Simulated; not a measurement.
# InAs: Cl on a As site

What does Cl on a As site do to the electrons of InAs (P6_3mc host)? The defect is relaxed in a supercell and its densities are compared with the perfect crystal's.

Program: an electronic-structure code. Level of theory: DFT PBE, scalar-relativistic, plane waves, PAW. These are calculated values, not measurements.

### 1 Starting point

It takes space group P6_3mc (No. 186, hexagonal). The conventional cell has a = 4.311 Å, b = 4.311 Å, c = 7.089 Å, α = 90.00°, β = 90.00°, γ = 120.00°. Around In (site symmetry 3m) lie 4 As at 2.64 to 2.65 Å. As (site symmetry 3m) is surrounded by 4 In at 2.64 to 2.65 Å.

Coordinates:

```xyz
48
Lattice="-6.4671 3.7338 7.0888 6.4671 -3.7338 7.0888 6.4671 11.2013 -7.0888" Properties=species:S:1:pos:R:3 pbc="T T T"
In   -2.1557    1.2446    3.5486
In   -2.1557    1.2446   10.6373
In    2.1557    1.2446   10.6373
In    2.1557    1.2446    3.5486
In    6.4671    1.2446    3.5486
In    0.0000    4.9784    3.5486
In    4.3114    4.9784    3.5486
In   -2.1557    8.7122    3.5486
In    2.1557    8.7122    3.5486
In    8.6228    4.9784    3.5486
In    6.4671    8.7122   -3.5402
In    6.4671    8.7122    3.5486
In   -4.3114    2.4892    7.0930
In    2.1557   -1.2446    7.0930
In    0.0000    2.4892    0.0042
In    0.0000    2.4892    7.0929
In    4.3114    2.4892    7.0930
In    4.3114    2.4892    0.0042
In    2.1557    6.2230    7.0930
In    2.1557    6.2230    0.0042
In    6.4671    6.2230    0.0042
In    0.0000    9.9568    0.0042
In    4.3114    9.9567    0.0042
In   10.7785    6.2230    0.0042
As   -2.1557    1.2446    6.2021
As    4.3114   -2.4892    6.2021
As   -4.3114    4.9784    6.2021
As    2.1557    1.2446    6.2021
As    6.4671    1.2446    6.2021
As    0.0000    4.9784    6.2021
As    4.3114    4.9784    6.2021
As    4.3114    4.9784   -0.8867
As    2.1557    8.7122    6.2021
As    2.1557    8.7122   -0.8867
As    6.4671    8.7122   -0.8867
As    6.4671    8.7122    6.2021
As    2.1557   -1.2446    2.6577
As    2.1557   -1.2446    9.7465
As    0.0000    2.4892    2.6577
As    0.0000    2.4892    9.7465
As   -2.1557    6.2230    2.6577
As    4.3114    2.4892    2.6577
As    8.6228    2.4892    2.6577
As    2.1557    6.2230    2.6577
As    6.4671    6.2230    2.6577
As    0.0000    9.9568    2.6577
As    4.3114    9.9567    2.6577
As    4.3114    9.9567   -4.4311
```

The runs take a perfect supercell of 48 atoms; the defect goes to fractional position (0.604, 0.271, 0.000).

### 2 The perfect supercell

input.yaml reads:

```yaml
crystal:
  lattice:
    - [-6.4671, 3.733782, 7.088786]
    - [6.4671, -3.733782, 7.088786]
    - [6.4671, 11.201345, -7.088785]
  atoms:
    - { symbol: In, position: [0.416961, 0.083627, 0.0] }
    - { symbol: In, position: [0.916961, 0.583627, 0.0] }
    - { symbol: In, position: [0.750294, 0.91696, 0.166667] }
    - { symbol: In, position: [0.250294, 0.41696, 0.166667] }
    - { symbol: In, position: [0.083628, 0.750294, 0.333333] }
    - { symbol: In, position: [0.583628, 0.250294, 0.333333] }
    - { symbol: In, position: [0.416961, 0.583627, 0.5] }
    - { symbol: In, position: [0.916961, 0.083627, 0.5] }
    - { symbol: In, position: [0.750294, 0.41696, 0.666667] }
    - { symbol: In, position: [0.250294, 0.91696, 0.666667] }
    - { symbol: In, position: [0.083628, 0.250294, 0.833333] }
    - { symbol: In, position: [0.583628, 0.750294, 0.833333] }
    - { symbol: In, position: [0.833627, 0.166961, 0.0] }
    - { symbol: In, position: [0.333627, 0.666961, 0.0] }
    - { symbol: In, position: [0.16696, 0.000294, 0.166667] }
    - { symbol: In, position: [0.66696, 0.500294, 0.166667] }
    - { symbol: In, position: [0.500294, 0.833628, 0.333333] }
    - { symbol: In, position: [0.000294, 0.333628, 0.333333] }
    - { symbol: In, position: [0.833627, 0.666961, 0.5] }
    - { symbol: In, position: [0.333627, 0.166961, 0.5] }
    - { symbol: In, position: [0.16696, 0.500294, 0.666667] }
    - { symbol: In, position: [0.66696, 0.000294, 0.666667] }
    - { symbol: In, position: [0.500294, 0.333628, 0.833333] }
    - { symbol: In, position: [0.000294, 0.833628, 0.833333] }
    - { symbol: As, position: [0.604123, 0.270789, 0.0] }
    - { symbol: As, position: [0.104123, 0.770789, 0.0] }
    - { symbol: As, position: [0.937456, 0.104122, 0.166667] }
    - { symbol: As, position: [0.437456, 0.604122, 0.166667] }
    - { symbol: As, position: [0.27079, 0.937456, 0.333333] }
    - { symbol: As, position: [0.77079, 0.437456, 0.333333] }
    - { symbol: As, position: [0.604123, 0.770789, 0.5] }
    - { symbol: As, position: [0.104123, 0.270789, 0.5] }
    - { symbol: As, position: [0.937456, 0.604122, 0.666667] }
    - { symbol: As, position: [0.437456, 0.104122, 0.666667] }
    - { symbol: As, position: [0.27079, 0.437456, 0.833333] }
    - { symbol: As, position: [0.77079, 0.937456, 0.833333] }
    - { symbol: As, position: [0.020789, 0.354123, 0.0] }
    - { symbol: As, position: [0.520789, 0.854123, 0.0] }
    - { symbol: As, position: [0.354122, 0.187456, 0.166667] }
    - { symbol: As, position: [0.854122, 0.687456, 0.166667] }
    - { symbol: As, position: [0.687456, 0.02079, 0.333333] }
    - { symbol: As, position: [0.187456, 0.52079, 0.333333] }
    - { symbol: As, position: [0.020789, 0.854123, 0.5] }
    - { symbol: As, position: [0.520789, 0.354123, 0.5] }
    - { symbol: As, position: [0.354122, 0.687456, 0.666667] }
    - { symbol: As, position: [0.854122, 0.187456, 0.666667] }
    - { symbol: As, position: [0.687456, 0.52079, 0.833333] }
    - { symbol: As, position: [0.187456, 0.02079, 0.833333] }
basis:
  ecutwfc: 420
  fft_grid_basis: typed
kpoints:
  mp_grid: { grid: [1, 1, 1] }
hamiltonian:
  xc: pbe
  pseudopotentials: { kind: paw }
scf:
  occupations: { method: gaussian, width: 0.05 }
output:
  forces: true
  stress: false
  eigenvalues: true
  bader: false
  write_density: true
  volumetric_format: npy
```

Run with:

```sh
$ dft run input.yaml --threads 8 --pin off --max-ram 16384MiB --backend cpu --events-out ev --progress --plain --runs-dir out
```

What it wrote, cut to the lines that bear on the results:

```text
Warning: the atoms were moved onto the symmetric positions of the space group found under crystal.symmetry.tolerance 1.0e-5 (fractional; no operation is sought that the atoms, as they stand in a round, miss by more than twice it, and no atom is moved by as much as it), and the run uses [...]
Warning: RAYON_NUM_THREADS=8 ignored (pool sized by the plan → 8); use --threads N
[...]
Pseudopotentials: kind: paw
Pseudopotential: In, paw, valence charge 13, recommended cutoff 420 eV (normal), In.paw
Pseudopotential: As, paw, valence charge 15, recommended cutoff 420 eV (normal), As.paw
Functional definition: PBE
[...]
Crystal: 48 atoms, lattice volume = 1369.369 Å³
Basis set: ecut = 420 eV, 26801 PW (Γ), exchange–correlation on 144×144×200 points (8 copies of the dense FFT grid, shifted against one another)
[...]
SCF iter   8: F=-250905.780489 eV  HF=-250905.780489 eV  |F-HF|=3.43e-8  |Δ(HF+E_count)|=   1.32e-7  Δρ=1.47e-6  dr2=2.28e-8  ethr=1.49e-11  ⟨swp⟩=11.0  Hψ=2040  notcnv=0
[...]
SCF converged after 8 iterations
Free energy (F): -250905.780489 eV
[...]
E sigma→0 (E₀):  -250905.751317 eV
Entropy (-TS):   -0.058342 eV (-1.215 meV/atom)
Fermi energy:    7.453406 eV
[...]
--- Forces (eV/Å), atoms counted from 1 ---
  atom   1  In    -0.07460753     0.04307467     0.08275523
  atom   2  In    -0.07460753     0.04307467     0.08275523
  atom   3  In    -0.07460753     0.04307467     0.08275523
  atom   4  In    -0.07460753     0.04307467     0.08275523
  atom   5  In    -0.07460753     0.04307467     0.08275523
  atom   6  In    -0.07460753     0.04307467     0.08275523
  atom   7  In    -0.07460753     0.04307467     0.08275523
  atom   8  In    -0.07460753     0.04307467     0.08275523
[...]
--- Band table (eV) ---
[...]
```

It took 7.7 s on 8 threads of Intel Xeon Platinum 8259CL at 2.50GHz (Skylake/Cascade Lake), shared host; peak memory 1.9 GiB.

### 3 Relaxing the defect cell


Changes to input.yaml since step 2:

```diff
@@ -6,3 +6,3 @@
   atoms:
-    - { symbol: In, position: [0.416961, 0.083627, 0.0] }
+    - { symbol: In, position: [0.415697397, 0.0889235681, 0.0002821554], spin: 0.5 }
     - { symbol: In, position: [0.916961, 0.583627, 0.0] }
@@ -18,6 +18,6 @@
     - { symbol: In, position: [0.583628, 0.750294, 0.833333] }
-    - { symbol: In, position: [0.833627, 0.166961, 0.0] }
+    - { symbol: In, position: [0.8377296816, 0.1732848329, 0.0001553136], spin: 0.5 }
     - { symbol: In, position: [0.333627, 0.666961, 0.0] }
     - { symbol: In, position: [0.16696, 0.000294, 0.166667] }
-    - { symbol: In, position: [0.66696, 0.500294, 0.166667] }
+    - { symbol: In, position: [0.6632455538, 0.5050410216, 0.1671964064], spin: 0.5 }
     - { symbol: In, position: [0.500294, 0.833628, 0.333333] }
@@ -28,5 +28,5 @@
     - { symbol: In, position: [0.66696, 0.000294, 0.666667] }
-    - { symbol: In, position: [0.500294, 0.333628, 0.833333] }
+    - { symbol: In, position: [0.4947022942, 0.3301988667, 0.8285606492], spin: 0.5 }
     - { symbol: In, position: [0.000294, 0.833628, 0.833333] }
-    - { symbol: As, position: [0.604123, 0.270789, 0.0] }
+    - { symbol: Cl, position: [0.6027626917, 0.2694935382, -0.000343479], spin: 0.5 }
     - { symbol: As, position: [0.104123, 0.770789, 0.0] }
@@ -54,2 +54,4 @@
     - { symbol: As, position: [0.187456, 0.02079, 0.833333] }
+magnetization:
+  spin_polarized: true
 basis:
@@ -67,5 +69,10 @@
   stress: false
-  eigenvalues: true
+  eigenvalues: false
   bader: false
-  write_density: true
+  write_density: false
   volumetric_format: npy
+  populations: true
+relax:
+  adjacent_minimum: "off"
+  max_steps: 30
+  f_tol: 0.05
```

Run with:

```sh
$ dft run input.yaml --threads 8 --pin off --max-ram 16384MiB --backend cpu --events-out ev --progress --plain --runs-dir out
```

What it wrote:

```text
settings of this run that can trade accuracy for cost: output.eigenvalues: false. Do not mix this run's numbers with those of runs without the same settings; the input reference describes each key
Warning: RAYON_NUM_THREADS=8 ignored (pool sized by the plan → 8); use --threads N
Engine: dft, x86_64-unknown-linux-gnu
Pseudopotentials: kind: paw
Pseudopotential: In, paw, valence charge 13, recommended cutoff 420 eV (normal), In.paw
Pseudopotential: Cl, paw, valence charge 7, recommended cutoff 420 eV (normal), Cl.paw
Pseudopotential: As, paw, valence charge 15, recommended cutoff 420 eV (normal), As.paw
Functional definition: PBE
  parameter kappa = 0.804
  parameter beta = 0.06672455060314922
  exchange = pbe_x(kappa = kappa, mu = beta*pi^2/3)
  correlation = pbe_c(beta = beta)
Crystal: 48 atoms, lattice volume = 1369.369 Å³
Basis set: ecut = 420 eV, 26801 PW (Γ), exchange–correlation on 144×144×200 points (8 copies of the dense FFT grid, shifted against one another)
Bands: 400, of which v1, the nominal top of the filled ones, is band 332 counted from 1 (331 counted from 0)
Symmetry: 1 space group operations
Space group: P1 (ITA 1), of the structure as read, at distance tolerance 1.1e-4 Å
Magnetic group: BNS 1.1 (UNI 1), of the structure as read, at distance tolerance 1.1e-4 Å
k-points: 1
Non-local potential: In, projectors of the file, l = 0: 2, l = 1: 2, l = 2: 2, l = 3: 2
Non-local potential: Cl, projectors of the file, l = 0: 2, l = 1: 2, l = 2: 2
Non-local potential: As, projectors of the file, l = 0: 2, l = 1: 2, l = 2: 3, l = 3: 1
PAW form: soft (Blöchl's): semilocal exchange-correlation on the pseudo side does not see the compensation charge
PAW one-centre angular grid: In, 590 points (default); XC on 64 Gauss nodes
PAW one-centre angular grid: Cl, 110 points (default); XC on 64 Gauss nodes
PAW one-centre angular grid: As, 590 points (default); XC on 64 Gauss nodes
Initial density: superposition of atomic densities (chi_scale 0.1, normalization cell, long waves kept (reshape's long-wave potential 0.46 eV rms))
Starting moments: Σ|m| = 2.5 μB on 5 of 48 sites
Initial wavefunctions: pseudopotential atomic-orbital guess
Functional: x = pbe(κ = 0.804, μ = 0.2195149727645171), c = pbe(β = 0.06672455060314922)
SCF iter   1: F=—  HF=-247145.488935 eV  |F-HF|=—  |Δ(HF+E_count)|=         —  Δρ=2.21e-2 (↑2.21e-2 ↓1.93e-2)  dr2=7.35e1  dr2_m=6.22e-1  M=0.000 μB ∫|m|=0.301 μB  β_m=0.30  ethr=3.10e-3  ⟨swp⟩=6.0  Hψ=3136  notcnv=0
preconditioner: auto → Resta (q_TF=auto, 2.418 Å⁻¹)  ε∞=3.4  [insulator: Δε(μ)=0.652 eV  Ē_g=13.414 eV  σ=0.050 eV  W_gap=1.00  n_scr=316 (ndim 8)  ℏωp=20.9 eV  f_vac=0.029  D(μ)=0.00/eV (n_scr^D=0)  ε∞_Penn≈3.4]
spin=Collinear: Resta preconditioning applied to the charge; magnetization (m = ρ↑ − ρ↓) channel mixes plain (no charge-response kernel on spin).
SCF iter   2: F=—  HF=-247133.863339 eV  |F-HF|=—  |Δ(HF+E_count)|=    1.16e1  Δρ=1.31e-2 (↑1.31e-2 ↓1.24e-2)  dr2=1.83e1  dr2_m=3.19e-1  M=0.000 μB ∫|m|=0.188 μB  β_m=0.30  ethr=3.10e-3  ⟨swp⟩=3.0  Hψ=1374  notcnv=0  defer=124
SCF iter   3: F=—  HF=-247130.039275 eV  |F-HF|=—  |Δ(HF+E_count)|=    3.82e0  Δρ=7.52e-3 (↑6.77e-3 ↓7.52e-3)  dr2=2.61e0  dr2_m=1.61e-1  M=0.000 μB ∫|m|=0.156 μB  β_m=0.30  ethr=2.75e-3  ⟨swp⟩=4.5  Hψ=1315  notcnv=0  defer=124
SCF iter   4: F=—  HF=-247129.667327 eV  |F-HF|=—  |Δ(HF+E_count)|=   3.72e-1  Δρ=4.08e-3 (↑3.39e-3 ↓4.08e-3)  dr2=5.15e-1  dr2_m=8.05e-2  M=0.000 μB ∫|m|=0.129 μB  β_m=0.30  ethr=3.93e-4  ⟨swp⟩=4.0  Hψ=1215  notcnv=0  defer=124
SCF iter   5: F=—  HF=-247129.662260 eV  |F-HF|=—  |Δ(HF+E_count)|=   5.07e-3  Δρ=2.21e-3 (↑2.21e-3 ↓1.98e-3)  dr2=1.01e-1  dr2_m=4.09e-2  M=0.000 μB ∫|m|=0.087 μB  β_m=0.30  ethr=7.76e-5  ⟨swp⟩=4.0  Hψ=1139  notcnv=0  defer=124
SCF iter   6: F=—  HF=-247129.695873 eV  |F-HF|=—  |Δ(HF+E_count)|=   3.36e-2  Δρ=1.40e-3 (↑1.40e-3 ↓1.40e-3)  dr2=3.24e-2  dr2_m=2.06e-2  M=0.000 μB ∫|m|=0.067 μB  β_m=0.30  ethr=1.52e-5  ⟨swp⟩=3.0  Hψ=1082  notcnv=0  defer=124
[... 113 lines left out ...]
    - { symbol: In, position: [0.8309927626206333, 0.6674609682915961, 0.4977859018472854] }
    - { symbol: In, position: [0.333149035387951, 0.16867463459664664, 0.5014025914146417] }
    - { symbol: In, position: [0.1636876968519874, 0.4991847189380011, 0.6673034909933032] }
    - { symbol: In, position: [0.6687648947330455, 0.003712633492746474, 0.6632484253913653] }
    - { symbol: In, position: [0.4885613590718404, 0.3376037628342416, 0.8188938681770224] }
    - { symbol: In, position: [-0.0009875231277362453, 0.8351432887217324, 0.832381822150235] }
    - { symbol: Cl, position: [0.60260064337309, 0.270436110242228, -0.0010796044308116204] }
    - { symbol: As, position: [0.10346509451459063, 0.7727641685693374, -0.000428599285369452] }
    - { symbol: As, position: [0.9381374826614549, 0.10631087048866739, 0.17153821802440586] }
    - { symbol: As, position: [0.4318692732208675, 0.6028515152602032, 0.16220812282631958] }
    - { symbol: As, position: [0.2714904347599658, 0.9403509094201253, 0.3334708570540045] }
    - { symbol: As, position: [0.7711537592603516, 0.4314839929828031, 0.33302868514386935] }
    - { symbol: As, position: [0.6038823531883545, 0.77007651179064, 0.49965449349668445] }
    - { symbol: As, position: [0.10478846878107227, 0.27034133322363546, 0.5006525183152535] }
    - { symbol: As, position: [0.9374322017501309, 0.6063042177916242, 0.6652621187385404] }
    - { symbol: As, position: [0.4377629811459201, 0.09864508772346761, 0.6665346696126886] }
    - { symbol: As, position: [0.2696780741325476, 0.4405899429793994, 0.8378544919576951] }
    - { symbol: As, position: [0.7668422448152429, 0.9349666739095268, 0.828287938944827] }
    - { symbol: As, position: [0.016616023994602658, 0.3551076523734341, -3.2306108577934145e-5] }
    - { symbol: As, position: [0.5301957396721242, 0.8582365792351968, -0.00013296271167233253] }
    - { symbol: As, position: [0.3555048441233448, 0.192593306856625, 0.1691788203692359] }
    - { symbol: As, position: [0.8557384079404833, 0.6869911466455905, 0.1667429713053149] }
    - { symbol: As, position: [0.6856761318394684, 0.018184399972043075, 0.33450768548211995] }
    - { symbol: As, position: [0.19035833829216614, 0.5247021557957792, 0.33471846406019734] }
    - { symbol: As, position: [0.019568990156197508, 0.8530584427703292, 0.49875339536227536] }
    - { symbol: As, position: [0.5207926707556548, 0.35419777406030983, 0.5013092014492373] }
    - { symbol: As, position: [0.3513689581250624, 0.683717623319158, 0.6656077851220616] }
    - { symbol: As, position: [0.8559455948753644, 0.19029243805493876, 0.665372300014065] }
    - { symbol: As, position: [0.688946057734583, 0.5201694559261905, 0.8333187825431386] }
    - { symbol: As, position: [0.18636813720157663, 0.02289960479783354, 0.8307617542922621] }
--- Löwdin populations: 48 sites ---
  site symbol       q [e]    m [muB]
     0     In     12.6338     0.0000
     1     In     12.7001    -0.0000
     2     In     12.7129     0.0000
     3     In     12.7113     0.0000
     4     In     12.7157     0.0000
     5     In     12.7099     0.0000
     6     In     12.7131    -0.0000
     7     In     12.7130    -0.0000
     8     In     12.7157     0.0000
     9     In     12.7099     0.0000
    10     In     12.7114     0.0000
    11     In     12.7128     0.0000
    12     In     12.6361     0.0000
    13     In     12.7107    -0.0000
    14     In     12.7223    -0.0000
    15     In     12.6356     0.0000
    16     In     12.7270     0.0000
    17     In     12.7113    -0.0000
    18     In     12.7209    -0.0000
    19     In     12.7205     0.0000
    20     In     12.7265     0.0000
    21     In     12.7114    -0.0000
    22     In     12.6343     0.0000
    23     In     12.7220    -0.0000
    24     Cl      7.1941    -0.0000
    25     As     15.2638    -0.0000
    26     As     15.2617    -0.0000
    27     As     15.2621     0.0000
    28     As     15.2609     0.0000
    29     As     15.2609    -0.0000
    30     As     15.2653    -0.0000
    31     As     15.2655     0.0000
    32     As     15.2608     0.0000
    33     As     15.2614    -0.0000
    34     As     15.2623    -0.0000
    35     As     15.2618     0.0000
    36     As     15.2632    -0.0000
    37     As     15.2616    -0.0000
    38     As     15.2659    -0.0000
    39     As     15.2658     0.0000
    40     As     15.2662     0.0000
    41     As     15.2670     0.0000
    42     As     15.2669     0.0000
    43     As     15.2669    -0.0000
    44     As     15.2662    -0.0000
    45     As     15.2670     0.0000
    46     As     15.2661     0.0000
    47     As     15.2662     0.0000
  spilling = 0.001344 (of n_electrons = 664.000000)
settings of this run that can trade accuracy for cost: output.eigenvalues: false. Do not mix this run's numbers with those of runs without the same settings; the input reference describes each key
```

Wall time 68 s (8 threads of Intel Xeon Platinum 8259CL at 2.50GHz (Skylake/Cascade Lake), shared host); peak memory 3.1 GiB.

```tsv
step	energy from step 1 (eV)	largest force component (eV/Å)
1	0.000	1.318
2	-0.475	0.282
3	-0.511	0.263
4	-0.511	0.178
5	-0.543	0.024
6	-0.543	0.024
```

[end of part 1 of 4]
